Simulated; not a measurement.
# TbGa2F: what a guessed cell relaxes into, part 3 of 3

Aim: relax a trial structure of TbGa2F and see where it ends.

DFT PBE, scalar-relativistic, plane waves, PAW; 4f electrons in the core of a trivalent norm-conserving potential. The steps go on from the part before.

## Step 4: Relaxation on the finer mesh

The end of the coarse run is made exact in the group found at a tolerance of 0.06 Å and reduced to its primitive cell.

File input.yaml:

```yaml
crystal:
  lattice:
    - [6.0074525606, 0.0, 0.0]
    - [0.0, 6.0074525606, 0.0]
    - [0.0, 0.0, 4.2877125657]
  atoms:
    - { symbol: Tb, position: [0.0, 0.0, 0.0] }
    - { symbol: Ga, position: [0.0, 0.5, 0.0] }
    - { symbol: Ga, position: [0.5, 0.0, 0.0] }
    - { symbol: F, position: [0.0, 0.0, 0.5] }
basis:
  ecutwfc: 690
kpoints:
  mp_grid: { grid: [8, 8, 12] }
hamiltonian:
  xc: pbe
  pseudopotentials:
    kind: paw
    paw: { Tb: "pseudopotentials/pbe/nc/lanthanide_3plus/Tb.nc.paw" }
scf:
  occupations: { method: gaussian, width: 0.1 }
output:
  forces: true
  stress: true
  eigenvalues: true
relax:
  adjacent_minimum: "off"
  f_tol: 0.01
  max_steps: 80
  cell: { stress_tol: 0.05 }
```

On the command line:

```sh
dft run input.yaml --threads 1 --pin off --max-ram 2560MiB --backend cpu --events-out ev --progress --plain --runs-dir out
```

Standard output:

```text
Warning: RAYON_NUM_THREADS=1 ignored (pool sized by the plan → 1); use --threads N
Tb: read from a norm-conserving record beside PAW files; such a site has no one-centre terms, and under a hybrid no exact exchange with its core (scaled_semilocal), whatever hamiltonian.pseudopotentials.frozen_core_exchange says
Engine: dft, aarch64-unknown-linux-gnu
Pseudopotentials: kind: paw
Pseudopotential: Tb, nc, valence charge 11, recommended cutoff 680.284656 eV (normal), <dir>
Pseudopotential: Ga, paw, valence charge 13, recommended cutoff 420 eV (normal), Ga.paw
Pseudopotential: F, paw, valence charge 7, recommended cutoff 420 eV (normal), F.paw
Functional definition: PBE
  parameter kappa = 0.804
  parameter beta = 0.06672455060314922
  exchange = pbe_x(kappa = kappa, mu = beta*pi^2/3)
  correlation = pbe_c(beta = beta)
Crystal: 4 atoms, lattice volume = 154.741 Å³
Basis set: ecut = 690 eV, 6343 PW (Γ), exchange–correlation on 108×108×80 points (8 copies of the dense FFT grid, shifted against one another)
Bands: 27, of which v1, the nominal top of the filled ones, is band 22 counted from 1 (21 counted from 0)
Symmetry: 16 space group operations
Space group: P4/mmm (ITA 123), of the structure as read, at distance tolerance 5.4e-5 Å
k-points: 105 of 768
Non-local potential: Tb, projectors of the file, l = 0: 2, l = 1: 2, l = 2: 2, l = 3: 1
Non-local potential: Ga, projectors of the file, l = 0: 2, l = 1: 2, l = 2: 3, l = 3: 1
Non-local potential: F, projectors of the file, l = 0: 2, l = 1: 2, l = 2: 1
PAW form: soft (Blöchl's): semilocal exchange-correlation on the pseudo side does not see the compensation charge
PAW one-centre angular grid: Ga, 590 points (default); XC on 64 Gauss nodes
PAW one-centre angular grid: F, 110 points (default); XC on 64 Gauss nodes
Initial density: superposition of atomic densities (chi_scale 0.1, normalization cell, long waves kept (reshape's long-wave potential 0.71 eV rms))
Initial wavefunctions: pseudopotential atomic-orbital guess
Functional: x = pbe(κ = 0.804, μ = 0.2195149727645171), c = pbe(β = 0.06672455060314922)
SCF iter   1: F=—  HF=-9545.409440 eV  |F-HF|=—  |Δ(HF+E_count)|=         —  Δρ=2.51e-1  dr2=1.36e2  ethr=3.10e-3  ⟨swp⟩=6.3  Hψ=13366  notcnv=0
preconditioner: auto → LDOS  [metal: Δε(μ)=0.006 eV  Ē_g=14.334 eV  σ=0.100 eV  W_gap=0.04  n_scr=30 (ndim 8)  ℏωp=17.9 eV  f_vac=0.183  D(μ)=4.61/eV (n_scr^D=30)  β→1.0]
SCF iter   2: F=—  HF=-9537.457291 eV  |F-HF|=—  |Δ(HF+E_count)|=    7.95e0  Δρ=9.23e-2  dr2=6.11e0  ethr=3.10e-3  ⟨swp⟩=4.3  Hψ=8387  notcnv=0  defer=39
SCF iter   3: F=—  HF=-9535.414172 eV  |F-HF|=—  |Δ(HF+E_count)|=    2.04e0  Δρ=2.34e-2  dr2=1.18e0  ethr=3.10e-3  ⟨swp⟩=3.6  Hψ=8046  notcnv=0  defer=25
SCF iter   4: F=—  HF=-9535.170993 eV  |F-HF|=—  |Δ(HF+E_count)|=   2.43e-1  Δρ=2.25e-2  dr2=7.15e-1  ethr=2.69e-3  ⟨swp⟩=3.4  Hψ=6596  notcnv=0  defer=24
SCF iter   5: F=—  HF=-9534.836877 eV  |F-HF|=—  |Δ(HF+E_count)|=   3.34e-1  Δρ=9.98e-3  dr2=2.67e-1  ethr=1.63e-3  ⟨swp⟩=2.4  Hψ=5593  notcnv=0  defer=26
SCF iter   6: F=—  HF=-9534.769677 eV  |F-HF|=—  |Δ(HF+E_count)|=   6.72e-2  Δρ=4.73e-3  dr2=5.36e-2  ethr=6.06e-4  ⟨swp⟩=3.2  Hψ=4906  notcnv=0  defer=26
SCF iter   7: F=—  HF=-9534.756308 eV  |F-HF|=—  |Δ(HF+E_count)|=   1.34e-2  Δρ=1.75e-3  dr2=9.21e-3  ethr=1.22e-4  ⟨swp⟩=2.8  Hψ=4545  notcnv=0  defer=22
SCF iter   8: F=—  HF=-9534.753971 eV  |F-HF|=—  |Δ(HF+E_count)|=   2.34e-3  Δρ=5.75e-4  dr2=1.02e-3  ethr=2.09e-5  ⟨swp⟩=2.8  Hψ=5332  notcnv=0  defer=22
SCF iter   9: F=—  HF=-9534.753761 eV  |F-HF|=—  |Δ(HF+E_count)|=   2.10e-4  Δρ=1.10e-4  dr2=3.20e-5  ethr=2.32e-6  ⟨swp⟩=3.0  Hψ=4418  notcnv=0  defer=22
SCF iter  10: F=—  HF=-9534.753853 eV  |F-HF|=—  |Δ(HF+E_count)|=   9.18e-5  Δρ=2.07e-5  dr2=8.26e-7  ethr=7.27e-8  ⟨swp⟩=2.9  Hψ=5432  notcnv=0  defer=23
SCF iter  11: F=—  HF=-9534.753853 eV  |F-HF|=—  |Δ(HF+E_count)|=   6.55e-7  Δρ=1.08e-5  dr2=1.27e-7  ethr=1.88e-9  ⟨swp⟩=3.0  Hψ=5539  notcnv=0  defer=23
SCF iter  12: F=-9534.753853 eV  HF=-9534.753853 eV  |F-HF|=5.50e-9  |Δ(HF+E_count)|=   2.77e-8  Δρ=3.17e-6  dr2=1.23e-8  ethr=2.27e-10  ⟨swp⟩=10.7  Hψ=16918  notcnv=0
SCF 1 converged in 12 iterations: F = -9534.753853 eV  dr2 = 1.23e-8
relax step   1: F+E_penalty+E_count = -9534.75385326 eV  Δ(F+E_penalty+E_count) = +0.000e0 eV  max|allowed force component| = 1.735e-29 eV/Å  Δτ_max = 0.0000 Å  P = +0.075 GPa  Ω = 154.741 Å³  (12 SCF iters, dr2 threshold 1.00e-7 eV, accepted)
Crystal: 4 atoms, lattice volume = 154.844 Å³
Basis set: ecut = 690 eV, 6359 PW (Γ), exchange–correlation on 108×108×80 points (8 copies of the dense FFT grid, shifted against one another)
Initial density: handed on by an earlier stage of this run
Initial wavefunctions: those handed on with the density
iter 1 solved again at ethr=3.61e-7 eV; its pass at ethr=3.10e-3 eV (dr2=1.59e-4 eV) is discarded
SCF iter   1: F=—  HF=-9534.754616 eV  |F-HF|=—  |Δ(HF+E_count)|=         —  Δρ=2.46e-4  dr2=1.37e-4  ethr=3.61e-7  ⟨swp⟩=3.0  Hψ=16783  notcnv=0
preconditioner: auto → LDOS  [metal: Δε(μ)=0.003 eV  Ē_g=12.329 eV  σ=0.100 eV  W_gap=0.02  n_scr=30 (ndim 8)  ℏωp=17.4 eV  f_vac=0.210  D(μ)=5.49/eV (n_scr^D=38)  β→1.0]
SCF iter   2: F=—  HF=-9534.754648 eV  |F-HF|=—  |Δ(HF+E_count)|=   3.17e-5  Δρ=1.50e-4  dr2=2.15e-5  ethr=3.11e-7  ⟨swp⟩=2.7  Hψ=5184  notcnv=0
SCF iter   3: F=—  HF=-9534.754650 eV  |F-HF|=—  |Δ(HF+E_count)|=   2.12e-6  Δρ=6.90e-5  dr2=6.25e-6  ethr=4.88e-8  ⟨swp⟩=3.0  Hψ=5520  notcnv=0
SCF iter   4: F=—  HF=-9534.754649 eV  |F-HF|=—  |Δ(HF+E_count)|=   9.10e-7  Δρ=3.32e-5  dr2=1.99e-6  ethr=1.42e-8  ⟨swp⟩=2.3  Hψ=4647  notcnv=0
SCF iter   5: F=-9534.754649 eV  HF=-9534.754649 eV  |F-HF|=1.28e-7  |Δ(HF+E_count)|=   4.85e-8  Δρ=9.72e-6  dr2=3.02e-7  ethr=8.86e-10  ⟨swp⟩=5.8  Hψ=14930  notcnv=0
SCF 2 converged in 5 iterations: F = -9534.754649 eV  dr2 = 3.02e-7
relax step   2: F+E_penalty+E_count = -9534.75464898 eV  Δ(F+E_penalty+E_count) = -7.957e-4 eV  max|allowed force component| = 9.466e-30 eV/Å  Δτ_max = 0.0000 Å  P = +0.002 GPa  Ω = 154.844 Å³  energy of the carried Pulay correction = -2.861e-6 eV  (5 SCF iters, dr2 threshold 3.90e-7 eV, accepted)
Crystal: 4 atoms, lattice volume = 154.722 Å³
iter 1 solved again at ethr=1.09e-7 eV; its pass at ethr=3.10e-3 eV (dr2=4.80e-5 eV) is discarded
SCF iter   1: F=—  HF=-9534.754640 eV  |F-HF|=—  |Δ(HF+E_count)|=         —  Δρ=1.44e-4  dr2=4.89e-5  ethr=1.09e-7  ⟨swp⟩=3.5  Hψ=16899  notcnv=0
preconditioner: auto → LDOS  [metal: Δε(μ)=0.002 eV  Ē_g=12.329 eV  σ=0.100 eV  W_gap=0.01  n_scr=30 (ndim 8)  ℏωp=17.4 eV  f_vac=0.211  D(μ)=5.50/eV (n_scr^D=38)  β→1.0]
SCF iter   2: F=—  HF=-9534.754690 eV  |F-HF|=—  |Δ(HF+E_count)|=   5.03e-5  Δρ=9.47e-5  dr2=7.99e-6  ethr=1.09e-7  ⟨swp⟩=2.7  Hψ=5173  notcnv=0
SCF iter   3: F=—  HF=-9534.754723 eV  |F-HF|=—  |Δ(HF+E_count)|=   3.31e-5  Δρ=3.60e-5  dr2=1.67e-6  ethr=1.82e-8  ⟨swp⟩=3.0  Hψ=5468  notcnv=0
SCF iter   4: F=—  HF=-9534.754723 eV  |F-HF|=—  |Δ(HF+E_count)|=   1.12e-7  Δρ=1.36e-5  dr2=4.03e-7  ethr=3.80e-9  ⟨swp⟩=2.7  Hψ=4727  notcnv=0
SCF iter   5: F=—  HF=-9534.754723 eV  |F-HF|=—  |Δ(HF+E_count)|=   5.00e-8  Δρ=4.80e-6  dr2=4.79e-8  ethr=9.15e-10  ⟨swp⟩=3.0  Hψ=5078  notcnv=0
SCF iter   6: F=-9534.754723 eV  HF=-9534.754723 eV  |F-HF|=4.44e-9  |Δ(HF+E_count)|=   1.52e-8  Δρ=1.52e-6  dr2=2.79e-9  ethr=4.48e-11  ⟨swp⟩=6.3  Hψ=13207  notcnv=0
SCF 3 converged in 6 iterations: F = -9534.754723 eV  dr2 = 2.79e-9
relax step   3: F+E_penalty+E_count = -9534.75472320 eV  Δ(F+E_penalty+E_count) = -7.423e-5 eV  max|allowed force component| = 5.719e-29 eV/Å  Δτ_max = 0.0000 Å  P = -0.002 GPa  Ω = 154.722 Å³  energy of the carried Pulay correction = -1.288e-6 eV  (6 SCF iters, dr2 threshold 1.97e-8 eV, accepted)
Initial wavefunctions: pseudopotential atomic-orbital guess (no wavefunctions were taken with the density)
iter 1 solved again at ethr=3.74e-8 eV; its pass at ethr=3.10e-3 eV (dr2=1.65e-5 eV) is discarded
SCF iter   1: F=—  HF=-9534.754611 eV  |F-HF|=—  |Δ(HF+E_count)|=         —  Δρ=8.99e-6  dr2=6.50e-9  ethr=3.74e-8  ⟨swp⟩=6.0  Hψ=23542  notcnv=0
preconditioner: auto → LDOS  [metal: Δε(μ)=0.002 eV  Ē_g=12.327 eV  σ=0.100 eV  W_gap=0.01  n_scr=30 (ndim 8)  ℏωp=17.4 eV  f_vac=0.211  D(μ)=5.50/eV (n_scr^D=38)  β→1.0]
SCF iter   2: F=—  HF=-9534.754725 eV  |F-HF|=—  |Δ(HF+E_count)|=   1.14e-4  Δρ=2.39e-6  dr2=2.11e-9  ethr=1.48e-11  ⟨swp⟩=4.1  Hψ=8199  notcnv=0
SCF iter   3: F=—  HF=-9534.754725 eV  |F-HF|=—  |Δ(HF+E_count)|=   1.20e-8  Δρ=1.00e-6  dr2=5.68e-10  ethr=4.79e-12  ⟨swp⟩=2.3  Hψ=5057  notcnv=0
SCF iter   4: F=—  HF=-9534.754725 eV  |F-HF|=—  |Δ(HF+E_count)|=   1.59e-8  Δρ=3.88e-7  dr2=1.52e-10  ethr=1.29e-12  ⟨swp⟩=3.0  Hψ=5450  notcnv=0
SCF iter   5: F=-9534.754725 eV  HF=-9534.754725 eV  |F-HF|=1.82e-9  |Δ(HF+E_count)|=   1.49e-9  Δρ=1.74e-7  dr2=2.68e-11  ethr=1.00e-12  ⟨swp⟩=4.7  Hψ=14881  notcnv=0
SCF 4 converged in 5 iterations: F = -9534.754725 eV  dr2 = 2.68e-11
relax step   4: F+E_penalty+E_count = -9534.75472505 eV  Δ(F+E_penalty+E_count) = -1.845e-6 eV  max|allowed force component| = 5.759e-29 eV/Å  Δτ_max = 0.0000 Å  P = -0.002 GPa  Ω = 154.722 Å³  stress off target by 2.50e-3 GPa  SCF on the basis re-selected at this cell (its energy is not comparable with the rows above)  (5 SCF iters)
basis re-selected at this cell: Δ(F+E_penalty+E_count) = -1.845e-6 eV, ΔP = -0.000 GPa vs the last step (what re-selecting the basis moved, of the pressure what is left beyond the Pulay correction that the steps carried, after the strain that the cell walked since its last selection, with what the two solves' SCF thresholds leave and, on support functions, any second-order correction that the steps lacked; it is no measure of the basis error at this ecutwfc). This SCF's stress stands 2.50e-3 GPa from its target on what of the cell is left free (relax.cell.stress_tol is 5.00e-2 GPa) and its largest allowed force component is 5.76e-29 eV/Å (relax.f_tol is 1.00e-2 eV/Å): within both
SCF converged after 5 iterations
Free energy (F): -9534.754725 eV
Harris-Foulkes:  -9534.754725 eV  (|F-HF|=1.82e-9)
Internal energy: -9534.727209 eV  (E = F + TS)
E sigma→0 (E₀):  -9534.740967 eV
Entropy (-TS):   -0.027516 eV (-6.879 meV/atom)
Fermi energy:    3.153738 eV
--- Per-component energies (eV) ---
  E_band       = -506.427032
  E_kinetic    = 712.550533
  E_local      = -6922.717232  (includes V_loc(G=0)·N_el)
  E_nonlocal   = 946.543651
  E_hartree    = 3018.921089
  E_xc         = -508.663159
  E_vxc        = -410.842473  (∫ρ·V_xc dr)
  E_paw        = -4167.143660  (= ΣΔE_a)
  E_vpaw       = -869.803707  (= ΣTr[D̂ρ^β])
  E_aug_tail   = 0.000181  (compensation charges beyond the density's cutoff)
  E_ewald      = -2614.218613
  E_smearing   = -0.027516  (= −TS)
  E_closure    = -0.000000  (closes the sum)
  Σ components = -9534.754725   (vs F -9534.754725, Δ=0.00e0)
--- Forces (eV/Å), atoms counted from 1 ---
  atom   1  Tb     0.00000000     0.00000000     0.00000000
  atom   2  Ga    -0.00000000     0.00000000     0.00000000
  atom   3  Ga    -0.00000000    -0.00000000    -0.00000000
  atom   4  F     -0.00000000     0.00000000     0.00000000
  max |Σ_I F_I| component: 8.54e-29 eV/Å
--- Stress (GPa, compression-positive) ---
       -0.002498      -0.000000       0.000000
       -0.000000      -0.002498       0.000000
        0.000000       0.000000      -0.000793
  P = ⅓ Tr σ = -0.0019 GPa (-0.019 kbar)
--- Band table (eV; the first three rows and the last of 105) ---
  k-point 0: bands = ["-42.9460", "-22.0072", "-20.0209", "-19.6737", "-19.6737", "-11.9926", "-11.9871", "-11.9778", "-11.9778", "-11.9201", "-11.9201", "-11.8883", "-11.8870", "-11.8848", "-11.8649", "-3.2645", "-3.0891", "-3.0891", "-2.7281", "-2.2150", "3.1920", "3.1920", "4.7173", "5.5326", "5.6754", "5.6754", "5.6852"]
  k-point 1: bands = ["-42.9455", "-22.1364", "-19.8451", "-19.6729", "-19.6729", "-11.9920", "-11.9866", "-11.9779", "-11.9779", "-11.9203", "-11.9203", "-11.8883", "-11.8870", "-11.8847", "-11.8649", "-3.2417", "-3.1133", "-3.1133", "-2.8899", "-2.1912", "3.2184", "3.2184", "4.7345", "5.0695", "5.6879", "5.6879", "5.7406"]
  k-point 2: bands = ["-42.9441", "-22.4172", "-19.6705", "-19.6705", "-19.4336", "-11.9907", "-11.9851", "-11.9784", "-11.9784", "-11.9209", "-11.9209", "-11.8881", "-11.8869", "-11.8847", "-11.8649", "-3.3643", "-3.1785", "-3.1785", "-3.1294", "-2.1241", "3.2936", "3.2936", "4.2877", "4.7826", "5.6018", "5.7487", "5.7487"]
  k-point 104: bands = ["-42.9384", "-23.1481", "-19.6695", "-19.6695", "-18.1062", "-11.9819", "-11.9809", "-11.9809", "-11.9783", "-11.9223", "-11.9200", "-11.8732", "-11.8732", "-11.8659", "-11.8659", "-5.0049", "-3.4644", "-3.4644", "-1.7860", "-1.7860", "1.4702", "2.4804", "2.8610", "3.1726", "3.1726", "6.7743", "6.9204"]
--- Relaxed structure (3 steps of the walk, 3 accepted, 1 SCFs on fresh bases) ---
  F+E_penalty+E_count = -9534.75472505 eV   max|allowed force component| = 5.759e-29 eV/Å   (the final SCF, on the basis selected at the relaxed cell)
  cell:  # Å, volume = 154.7218 Å³
    - [5.995836123308642, -5.981530011857748e-51, 0.0]
    - [-5.981530011857748e-51, 5.995836123308642, 0.0]
    - [0.0, 0.0, 4.303800163821692]
  atoms:
    - { symbol: Tb, position: [2.348072176613011e-38, 2.348072176613011e-38, 0.0] }
    - { symbol: Ga, position: [1.4871123785215735e-37, 0.49999999999999994, 0.0] }
    - { symbol: Ga, position: [0.49999999999999994, 3.913453627688351e-38, 0.0] }
    - { symbol: F, position: [-2.269803104059244e-37, 7.826907255376703e-39, 0.5] }
```

It took 3.3 min on 1 thread of Arm Neoverse V2, shared host; peak memory 0.93 GiB.

Relaxation path:

```
step  energy from step 1 (eV/cell)  largest force component (eV/Å)  pressure (GPa)  volume (Å³)
   1                        0.0000                          0.0000            0.08       154.74
   2                       -0.0008                          0.0000            0.00       154.84
   3                       -0.0009                          0.0000            0.00       154.72
   4                       -0.0009                          0.0000            0.00       154.72
```

Step 1 is the start. Step 4 repeats the geometry before it on a plane-wave basis chosen anew for that cell, so its energy need not be comparable with the rows above.

|  | before | after | change |
| --- | --- | --- | --- |
| a (Å) | 6.007 | 5.996 | -0.2 % |
| b (Å) | 6.007 | 5.996 | -0.2 % |
| c (Å) | 4.288 | 4.304 | +0.4 % |
| volume (Å³/atom) | 38.69 | 38.68 | 0.0 % |
| shortest distance (Å) | 2.144 | 2.152 | +0.4 % |
| space group (0.01 Å) | P4/mmm | P4/mmm | same |

Forces and stress were held to the start's 16 operations: a distortion of lower symmetry was not tested.

## Step 5: Results

This closing draws on all 3 parts. Changes of volume or cell count from the first structure of part 1.

| quantity | value |
| --- | --- |
| symmetry at the end (tolerance 0.05 Å) | space group P4/mmm (No. 123) |
| conventional cell | a = 5.996 Å, b = 5.996 Å, c = 4.304 Å, α = 90.00°, β = 90.00°, γ = 90.00° |
| volume | 38.68 Å³/atom |
| energy over the elements (uncorrected; H, N, O, F and Cl as molecules) | -0.66 eV/atom |
| gap on the mesh | none (metal) |

**Reading.** The space group P4/mmm (No. 123) is kept, and the volume per atom grows by 55.1 % from the first guess. It lies below the elements, which doesn't yet make it stable: competing phases were not computed in this session. No finished test with a distortion of lower symmetry is shown, so the end may be a saddle point. The runs treat Tb without spin-orbit coupling. The lanthanide's 4f electrons sit in the core of its potential, so it is trivalent by construction and shows no f bands or moments.
